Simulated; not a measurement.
**SbPd (P6_3/mmc): convergence test of the k-point mesh**

How fine a k-point mesh does SbPd (P6_3/mmc) need? The task is a convergence test of the k-point mesh, for SbPd (P6_3/mmc).

All numbers are computed with an electronic-structure code through its Python package. Level of theory: DFT PBEsol, plane waves, PAW.

**1. The structure**

The structure is hexagonal, space group P6_3/mmc (No. 194). Conventional cell: a = 4.075 Å, b = 4.075 Å, c = 5.591 Å, α = 90.00°, β = 90.00°, γ = 120.00°. Around Sb (site symmetry -6m2) lie 6 Pd at 2.74 Å. Pd (site symmetry -3m) is surrounded by 6 Sb at 2.74 Å and 2 Pd at 2.80 Å.

No structure file is read: the coordinates are typed or built in the script.

**2. Script**

Contents of sbpd_kconv.py:

```python
"""Convergence of SbPd with the k-point mesh."""

import csv

import dft

xtal = (
    dft.Lattice.from_parameters(4.0753, 4.0753, 5.591, alpha=90, beta=90, gamma=120)
    .space_group(194)
    .atom("Sb", [1 / 3, 2 / 3, 0.25])
    .atom("Pd", [0.0, 0.0, 0.0])
)

job = (
    xtal.calculation()
    .basis(35 * dft.Ry)
    .functional("pbesol")
    .occupations("fermi_dirac")
    .forces()
    .stress()
)

rows = []
for value in [(2, 2, 2), (3, 3, 2), (4, 4, 3), (5, 5, 3), (6, 6, 4), (8, 8, 5)]:
    r = job.kpoints(mesh=value).run().report
    rows.append((value, r["free_energy_ev"] / len(r["lattice"]["sites"]), r["n_iterations"], sum(r["stress_gpa"][i][i] for i in range(3)) / 3, max(abs(f) for row in r["forces_ev_ang"] for f in row), r["n_kpoints"]))

with open("kconv.csv", "w", newline="") as handle:
    writer = csv.writer(handle)
    writer.writerow(["mesh", "F/atom (eV)", "iterations", "P (GPa)", "max force (eV/A)", "k-points"])
    writer.writerows([round(v, 5) if isinstance(v, float) else v for v in row] for row in rows)

# the last row is the reference
for row in rows[:-1]:
    shift = 1000 * (row[1] - rows[-1][1])
    print(f"{row[0]}: {shift:+.2f} meV/atom" + ("  (within 5 meV)" if abs(shift) < 5 else ""))
```

**3. The run**

Started as:

```bash
$ python sbpd_kconv.py
```

The program printed:

```text
(2, 2, 2): -48.84 meV/atom
(3, 3, 2): -0.57 meV/atom  (within 5 meV)
(4, 4, 3): -6.09 meV/atom
(5, 5, 3): +5.10 meV/atom
(6, 6, 4): -4.15 meV/atom  (within 5 meV)
```

Wall time 7.7 s (1 thread of Intel Xeon 6975P-C (Granite Rapids), shared host); peak memory 0.48 GiB.

kconv.csv, as written:

```csv
mesh,F/atom (eV),iterations,P (GPa),max force (eV/A),k-points
"(2, 2, 2)",-6657.8783,7,1.17382,0.0,4
"(3, 3, 2)",-6657.83003,6,0.85973,0.0,6
"(4, 4, 3)",-6657.83554,7,0.1004,0.0,8
"(5, 5, 3)",-6657.82436,6,0.1315,0.0,10
"(6, 6, 4)",-6657.8336,6,0.37462,0.0,21
"(8, 8, 5)",-6657.82946,6,0.45296,0.0,30
```

Lines on the test bed's own set-up are left out of the output.

**4. What each run gave**

The 6 runs, in the order started:

| run | k mesh | energy from run 6 (meV/atom) | pressure (GPa) | SCF cycles | CPU time (s) |
| --- | --- | --- | --- | --- | --- |
| 1 | [2, 2, 2] | -48.84 | 1.17 | 7 | 0.56 |
| 2 | [3, 3, 2] | -0.57 | 0.86 | 6 | 0.58 |
| 3 | [4, 4, 3] | -6.09 | 0.10 | 7 | 0.76 |
| 4 | [5, 5, 3] | 5.10 | 0.13 | 6 | 0.87 |
| 5 | [6, 6, 4] | -4.15 | 0.37 | 6 | 1.6 |
| 6 | [8, 8, 5] | 0.00 | 0.45 | 6 | 2.2 |

Energies are free energies F = E - TS of the smeared occupations. 

**5. Outcome**

| quantity | value |
| --- | --- |
| runs compared | 6 |
| last run but one, from the last | -4.15 meV/atom |
| within 5 meV/atom of the last run from | [6, 6, 4] |

**Reading.** From 6×6×4 on it stays within 5 meV an atom of the value at 8×8×5; the first row (2×2×2) is off by 48.8 meV and the last but one by 4.15 meV. That rests on few rows after larger swings, so the series isn't shown to be converged. This holds for F at a smearing of 0.1 eV; a narrower one needs a denser mesh. It goes up and down, since the sum over k-points isn't variational. The pressure moves from 1.17 to 0.45 GPa. Notes:
- The run is spin-unpolarised.
- Forces vanish by symmetry here and test nothing.
- Pressure is positive in compression.
- A row within the bound is followed by one outside it, so the series isn't shown to be converged.
- Shifts are counted from the finest mesh, which is itself no proven limit.
